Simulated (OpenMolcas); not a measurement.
# Ge⁺: RASSCF and RASPT2 terms and fine-structure levels

Wanted: the level scheme of Ge⁺ from active-space wave functions, then second-order correlation under several settings.

Method: state-averaged RASSCF and RASPT2, spin-orbit coupling by RASSI with atomic mean-field integrals. Code: OpenMolcas 26.06.

## (1) Starting point

| Item | Value |
| --- | --- |
| Species | Ge⁺ (germanium, Z = 32, 31 electrons) |
| Basis | ANO-RCC [10s9p8d5f2g], 130 functions |
| Scalar Hamiltonian | DKH2, point nucleus |
| Inactive shells | 1s 2s 2p 3s 3p 3d 4s |
| Active space | 1 electron in 9 orbitals (RAS2 4p; RAS3 4d 5s, at most 1 electrons) |
| Some configurations of this space | 4s² 4d, 4s² 5s, 4s² 4p |
| Orbitals | optimised for each spin and parity, averaged over the low roots |

Outer shells as boxes (Hund's rule):

4s2 4d
```
4s [↑↓]
4d [↑ ][  ][  ][  ][  ]
```

4s2 5s
```
4s [↑↓]
5s [↑ ]
```

4s2 4p
```
4s [↑↓]
4p [↑ ][  ][  ]
```

Each step is its own input file, run in one work folder so that later steps find the files of earlier ones. Labels, J, g values, rates, χT and fits are worked out afterwards by a script from the matrices that RASSI stores.

## (2) One- and two-electron integrals

a.inp

```
&GATEWAY
Coord
1

Ge 0.0 0.0 0.0
Basis=ANO-RCC
Group=XYZ
NoMove
AngMom=0.0 0.0 0.0
AMFI
&SEWARD
```

Output:

```text
Basis set label: GE.ANO-RCC.........

      Electronic valence basis set:
      ------------------
      Associated Effective Charge  32.000000 au
      Associated Actual Charge     32.000000 au
      Nuclear Model: Point charge

      Shell  nPrim  nBasis  Cartesian Spherical Contaminant
         s      20      10        X
         p      17       9        X
         d      11       8                 X
         f       5       5                 X
         g       2       2                 X
                  Relativistic Douglas-Kroll-Hess integrals:
                    - DKH order of Hamiltonian: 2
                    - DKH order of Properties : 0
                  Atomic mean-field integrals
```

## (3) RASSCF: doublets of odd parity, 3 roots

a.inp

```
&RASSCF
FileOrb=start.orb
Symmetry=2
Spin=2
nActEl=1 0 1
Inactive=9 6
Ras2=0 3
Ras3=6 0
CIRoot=3 3 1
SDav=3
CIMx=300
Iter=120 100
PrWF=0.3
OrbListing=Nothing
MaxOrb=0
Thrs=2.0e-7 1.0e-1 5.0e-4
Atom
>>> COPY $Project.JobIph JOB001
```

start.orb holds the contracted functions of the basis, ordered by shell, or the orbitals of the step before.

Output, cut to the lines that bear on the results:

```text
[...]
      Number of active orbitals                  9
[...]
      Spin quantum number                      0.5
[...]
      Active orbitals                            6   3
[...]
      Number of CSFs                             3
      Number of root(s) required                 3
[...]
 ###    WARNING: Problems in orbital optimization.                           ###
 ###                                                                         ###
 ###                                                                         ###
[...]
      Convergence after  4 iterations
[...]
      Natural orbitals and occupation numbers for root  1
      sym 1:   0.000000   0.000000   0.000000   0.000000   0.000000   0.000000
      sym 2:   1.000000   0.000000   0.000000
      Natural orbitals and occupation numbers for root  2
      sym 1:   0.000000   0.000000   0.000000   0.000000   0.000000   0.000000
      sym 2:   0.000000   0.000000   1.000000
      Natural orbitals and occupation numbers for root  3
      sym 1:   0.000000   0.000000   0.000000   0.000000   0.000000   0.000000
      sym 2:   0.000000   1.000000   0.000000
::    RASSCF root number  1 Total energy:  -2096.72141806
::    RASSCF root number  2 Total energy:  -2096.72141806
::    RASSCF root number  3 Total energy:  -2096.72141806
```

The warning on the orbital optimisation comes with active orbitals that are nearly full or empty in all roots, whose rotations are then almost redundant.

## (4) Reference wave functions, doublets of even parity, 6 roots

a.inp

```
&RASSCF
FileOrb=start.orb
Symmetry=1
Spin=2
nActEl=1 0 1
Inactive=9 6
Ras2=0 3
Ras3=6 0
CIRoot=6 6 1
SDav=6
CIMx=300
Iter=120 100
PrWF=0.3
OrbListing=Nothing
MaxOrb=0
Thrs=2.0e-7 1.0e-1 5.0e-4
Atom
>>> COPY $Project.JobIph JOB002
```

Output, cut to the lines that bear on the results:

```text
[...]
      Number of active orbitals                  9
[...]
      Spin quantum number                      0.5
[...]
      Active orbitals                            6   3
[...]
      Number of CSFs                             6
      Number of root(s) required                 6
[...]
 ###    WARNING: Problems in orbital optimization.                           ###
 ###                                                                         ###
 ###                                                                         ###
[...]
      Convergence after  4 iterations
[...]
      Natural orbitals and occupation numbers for root  1
      sym 1:   0.000000   0.000000  -0.000000  -0.000000   0.000000   1.000000
      sym 2:   0.000000   0.000000   0.000000
      Natural orbitals and occupation numbers for root  2
      sym 1:   0.000000   1.000000  -0.000000   0.000000   0.000000   0.000000
      sym 2:   0.000000   0.000000   0.000000
      Natural orbitals and occupation numbers for root  3
      sym 1:  -0.000000   0.000000   0.000000   1.000000   0.000000   0.000000
      sym 2:   0.000000   0.000000   0.000000
::    RASSCF root number  1 Total energy:  -2096.45084348
::    RASSCF root number  2 Total energy:  -2096.38739751
::    RASSCF root number  3 Total energy:  -2096.38739751
::    RASSCF root number  4 Total energy:  -2096.38739751
::    RASSCF root number  5 Total energy:  -2096.38739751
::    RASSCF root number  6 Total energy:  -2096.38739751
```

The warning on the orbital optimisation comes with active orbitals that are nearly full or empty in all roots, whose rotations are then almost redundant.

## (5) State interaction with spin-orbit coupling

a.inp

```
&RASSI
NrOfJobIphs=2 3 6
1 2 3
1 2 3 4 5 6
IphNames
JOB001
JOB002
EJob
SpinOrbit
DIPRint=1.0
SOCoupling=1000.0
Subsets=2
MEES
Property=10
'ANGMOM' 1 'ANGMOM' 2 'ANGMOM' 3 'MLTPL  1' 1 'MLTPL  1' 2 'MLTPL  1' 3
'AMFI' 1 'AMFI' 2 'AMFI' 3 'MLTPL  2' 6
SOProperty=3
'ANGMOM' 1 'ANGMOM' 2 'ANGMOM' 3
```

Output, cut to the lines that bear on the results:

```text
SPIN-FREE ENERGIES:
  (Shifted by EMIN (a.u.) =      -2096.7214180597)
 SF State       Relative EMIN(au)   Rel lowest level(eV)    D:o, cm**(-1)      L_eff
     1             0.0000000000        0.0000000000              0.0000         1.0
     2             0.0000000000        0.0000000000              0.0000         1.0
     3             0.0000000000        0.0000000000              0.0000         1.0
     4             0.2705745798        7.3627094006          59384.2562         0.0
     5             0.3340205497        9.0891621914          73309.0370         2.0
     6             0.3340205497        9.0891621914          73309.0370         2.0
     7             0.3340205497        9.0891621914          73309.0370         2.0
     8             0.3340205497        9.0891621914          73309.0370         2.0
     9             0.3340205497        9.0891621914          73309.0370         2.0
     Dipole printing threshold changed to   1.00000000E+00
[...]
Eigenvalues of complex Hamiltonian:
   -----------------------------------
  (Shifted by EMIN (a.u.) =      -2096.7214180597)
 SO State       Relative EMIN(au)   Rel lowest level(eV)    D:o, cm**(-1)     J-value
     1            -0.0047507758        0.0000000000              0.0000         0.4
     2            -0.0047507758        0.0000000000              0.0000         0.4
     3             0.0023753879        0.1939127940           1564.0122         1.0
     4             0.0023753879        0.1939127940           1564.0122         1.0
     5             0.0023753879        0.1939127940           1564.0122         1.3
     6             0.0023753879        0.1939127940           1564.0122         1.3
     7             0.2705745798        7.4919845965          60426.9309         0.4
     8             0.2705745798        7.4919845965          60426.9309         0.4
     9             0.3338677047        9.2142782644          74318.1662         1.1
    10             0.3338677047        9.2142782644          74318.1662         1.0
    11             0.3338677047        9.2142782644          74318.1662         1.3
[...]
```

These steps: 25 s of run time, 1 thread, shared host.

Spin-free terms, from the roots grouped by L:

```
configuration  term  E (cm⁻¹)
       4s² 4p   ²P°       0.0
       4s² 5s    ²S     59384
       4s² 4d    ²D     73309
```

Fine-structure levels, from the RASSI matrices grouped by J:

```tsv
Configuration	Term	J	E (cm⁻¹)	Leading %
4s² 4p	²P°	1/2	0.0	100
4s² 4p	²P°	3/2	1564	100
4s² 5s	²S	1/2	60427	100
4s² 4d	²D	3/2	74318	100
4s² 4d	²D	5/2	74374	100
```

## (6) CASPT2: IPEA 0.25, imaginary shift 0.1 (closed shells correlated: 3d 4s)

a.inp

```
>>> COPY JOB001 $Project.JobIph
&CASPT2
Multistate=3 1 2 3
Frozen=3 6
IPEA=0.25
Imaginary=0.1
MaxIter=60
WThr=0.0 0.3 0.05
PrWF=0.5
NoMix
>>> COPY JOB002 $Project.JobIph
&CASPT2
Multistate=6 1 2 3 4 5 6
Frozen=3 6
IPEA=0.25
Imaginary=0.1
MaxIter=60
WThr=0.0 0.3 0.05
PrWF=0.5
NoMix
```

Output:

```text
Orbital specifications:
      -----------------------

      Symmetry species                           1   2
                                                ag  au
      Frozen orbitals                            3   6
      Inactive orbitals                          6   0
      Active orbitals                            6   3
      Secondary orbitals                        53  53
      Deleted orbitals                           0   0
      Number of basis functions                 68  62
Type of calculation                        MS-CASPT2
      Fock operator                              state-specific
      IPEA shift                                 0.25
      Real shift                                 0.00
      Imaginary shift                            0.10
      The input orbitals will be transformed to quasi-canonical
Reference energy:       -2096.7214180597
      E2 (Non-variational):      -0.5149766203
      Shift correction:          -0.0001779099
      E2 (Variational):          -0.5151545301
      Total energy:           -2097.2365725898
      Residual norm:              0.0000003644
      Reference weight:           0.93911
      Contributions to the CASPT2 correlation energy
      Active & Virtual Only:          0.0000000001
      One Inactive Excited:          -0.0358893642
      Two Inactive Excited:          -0.4790872561
Reference energy:       -2096.7214180596
      E2 (Non-variational):      -0.5149766203
      Shift correction:          -0.0001779099
      E2 (Variational):          -0.5151545301
      Total energy:           -2097.2365725897
      Residual norm:              0.0000003644
      Reference weight:           0.93911
      Contributions to the CASPT2 correlation energy
      Active & Virtual Only:          0.0000000001
      One Inactive Excited:          -0.0358893642
      Two Inactive Excited:          -0.4790872561
::    CASPT2 Root  1     Total energy:  -2097.23657259
::    CASPT2 Root  2     Total energy:  -2097.23657259
::    CASPT2 Root  3     Total energy:  -2097.23657259
::    MS-CASPT2 Root  1     Total energy:  -2097.23657259
::    MS-CASPT2 Root  2     Total energy:  -2097.23657259
::    MS-CASPT2 Root  3     Total energy:  -2097.23657259
Orbital specifications:
      -----------------------

      Symmetry species                           1   2
                                                ag  au
      Frozen orbitals                            3   6
      Inactive orbitals                          6   0
      Active orbitals                            6   3
      Secondary orbitals                        53  53
      Deleted orbitals                           0   0
      Number of basis functions                 68  62
Type of calculation                        MS-CASPT2
      Fock operator                              state-specific
      IPEA shift                                 0.25
      Real shift                                 0.00
      Imaginary shift                            0.10
      The input orbitals will be transformed to quasi-canonical
Reference energy:       -2096.4508434798
      E2 (Non-variational):      -0.5051571321
      Shift correction:          -0.0002394613
      E2 (Variational):          -0.5053965934
      Total energy:           -2096.9562400732
      Residual norm:              0.0000001097
      Reference weight:           0.93945
      Contributions to the CASPT2 correlation energy
      Active & Virtual Only:          0.0000000014
      One Inactive Excited:          -0.0129505299
      Two Inactive Excited:          -0.4922066036
Reference energy:       -2096.3873975100
      E2 (Non-variational):      -0.5119179398
      Shift correction:          -0.0004703484
      E2 (Variational):          -0.5123882883
      Total energy:           -2096.8997857983
      Residual norm:              0.0000005804
      Reference weight:           0.92852
      Contributions to the CASPT2 correlation energy
      Active & Virtual Only:          0.0000000003
      One Inactive Excited:          -0.0203777894
      Two Inactive Excited:          -0.4915401508
::    CASPT2 Root  1     Total energy:  -2096.95624007
::    CASPT2 Root  2     Total energy:  -2096.89978580
::    CASPT2 Root  3     Total energy:  -2096.89978364
::    CASPT2 Root  4     Total energy:  -2096.89978105
::    CASPT2 Root  5     Total energy:  -2096.89978116
::    CASPT2 Root  6     Total energy:  -2096.89978247
::    MS-CASPT2 Root  1     Total energy:  -2096.95624011
::    MS-CASPT2 Root  2     Total energy:  -2096.89978615
::    MS-CASPT2 Root  3     Total energy:  -2096.89978572
::    MS-CASPT2 Root  4     Total energy:  -2096.89978178
::    MS-CASPT2 Root  5     Total energy:  -2096.89978060
::    MS-CASPT2 Root  6     Total energy:  -2096.89977983
```

Time for this run: 11 s (1 thread, shared host).

SS-RASPT2: lowest energy less the reference's lowest, -0.5152 hartree; reference weights 0.929 to 0.939. These are the single-state energies of the run (the lines without MS-).

The roots that group into whole terms:

```
configuration  term  E (cm⁻¹)  spread (cm-1)
       4s² 4p   ²P°       0.0              0
       4s² 5s    ²S     61530              0
       4s² 4d    ²D     73920              1
```

Fine-structure levels, from the RASSI matrix with the averaged CASPT2 term energies on its diagonal:

| Configuration | Term | J | E (cm⁻¹) | g | Leading % |
| --- | --- | --- | --- | --- | --- |
| 4s² 4p | ²P° | 1/2 | 0.0 | 0.666 | 100 |
| 4s² 4p | ²P° | 3/2 | 1564 | 1.334 | 100 |
| 4s² 5s | ²S | 1/2 | 62570 | 2.002 | 100 |
| 4s² 4d | ²D | 3/2 | 74930 | 0.800 | 100 |
| 4s² 4d | ²D | 5/2 | 74980 | 1.200 | 100 |

The strongest lines between these levels (SS-RASPT2 energies, vacuum wavelengths; moments from the reference wave functions; branching within the model space):

```
         upper           lower  type  λ (nm)   A (s-1)  branching %
 4s² 4d ²D_3/2  4s² 4p ²P°_1/2    E1   133.5  1.84e+09         84.2
 4s² 4d ²D_5/2  4s² 4p ²P°_3/2    E1   136.2  2.08e+09        100.0
 4s² 4d ²D_3/2  4s² 4p ²P°_3/2    E1   136.3  3.46e+08         15.8
 4s² 5s ²S_1/2  4s² 4p ²P°_1/2    E1   159.8  3.54e+08         35.0
 4s² 5s ²S_1/2  4s² 4p ²P°_3/2    E1   163.9  6.57e+08         65.0
 4s² 4d ²D_5/2   4s² 5s ²S_1/2    E2   805.6  3.61e+00          0.0
 4s² 4d ²D_3/2   4s² 5s ²S_1/2    E2   809.2  3.53e+00          0.0
4s² 4p ²P°_3/2  4s² 4p ²P°_1/2    M1    6394  3.46e-02        100.0
4s² 4p ²P°_3/2  4s² 4p ²P°_1/2    E2    6394  1.24e-05          0.0
```

(Part 1 of 2 ends here.)

Cost: 3 timed runs behind this took 6.3 to 25 s of wall time each, on one thread (processor not recorded).
